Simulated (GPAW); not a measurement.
Wanted: an ASE script for a GPAW 26.7.0 run.

| Property | Result |
| --- | --- |
| Task | single point |
| Functional | r2SCAN |
| Potentials or basis | GPAW PAW data sets (gpaw-data 1.2.1) |
| Cutoff | 600 eV |
| Basis | pw |
| k mesh | 8 × 8 × 10 |
| Occupations | fermi-dirac, width 0.05 eV |
| Spin | no spin polarisation |
| Maxiter | 150 |

The system is ZrZn.

```
CELL_PARAMETERS angstrom
3.43562 0.28530 -0.23633
0.28530 3.54408 0.35647
-0.23633 0.35647 2.83453
ATOMIC_POSITIONS crystal
Zr 0.36891 0.42610 0.57541
Zn 0.13109 0.07390 0.92459
```

The cell isn't the ideal one: all atoms moved at random, sigma 0.4 Å a component, cell strained at random, sigma 0.1.

One way to write it, as run:

run.py

```python
from ase import Atoms
from ase.dft.bandgap import bandgap
from ase.io import write
from ase.units import GPa
from gpaw import GPAW, PW

atoms = Atoms(['Zr', 'Zn'],
              cell=[[3.43561914, 0.2852962, -0.23632514],
                    [0.2852962, 3.54407635, 0.35647134],
                    [-0.23632514, 0.35647134, 2.83453011]],
              scaled_positions=[[0.36890888, 0.4260972, 0.57540541],
                                [0.13109112, 0.0739028, 0.92459459]],
              pbc=True)

calc = GPAW(mode=PW(600),
            xc='MGGA_X_R2SCAN+MGGA_C_R2SCAN',
            kpts={'size': (8, 8, 10), 'gamma': True},
            occupations={'name': 'fermi-dirac', 'width': 0.05},
            nbands=23,
            convergence={'density': 1e-05, 'energy': 1e-05},
            maxiter=150,
            txt='gpaw.txt')
atoms.calc = calc
energy = atoms.get_potential_energy()
forces = atoms.get_forces()
stress = atoms.get_stress()
calc.write('gs.gpw')
write('result.traj', atoms)
print(f'Energy: {energy:.6f} eV')
print('Forces (eV/A):')
print(forces.round(4))
print('Stress (GPa):', (stress / GPa).round(3))
print('Fermi level:', round(calc.get_fermi_level(), 4), 'eV')
print(f'Gap: {bandgap(calc)[0]:.4f} eV, direct: {bandgap(calc, direct=True)[0]:.4f} eV')
```

Potentials or basis: GPAW PAW data sets (gpaw-data 1.2.1), pw.

Run with:

```console
$ OMP_NUM_THREADS=1 python run.py
```

Results of the run:

* Pressure: 73.4 GPa
* Largest force: 19.443 eV/Å
* Band gap on the k mesh: none (metal or under the smearing width)

Caveat: the cell as given lies far from equilibrium; so large a pressure means that the cell lies far from this level's equilibrium, or that cutoff or potentials fall short; the potentials were made for another functional, which shifts forces and pressure.

Wall time 7.2 min on 1 thread of Arm Neoverse V2 (shared host), peak memory 0.51 GiB.
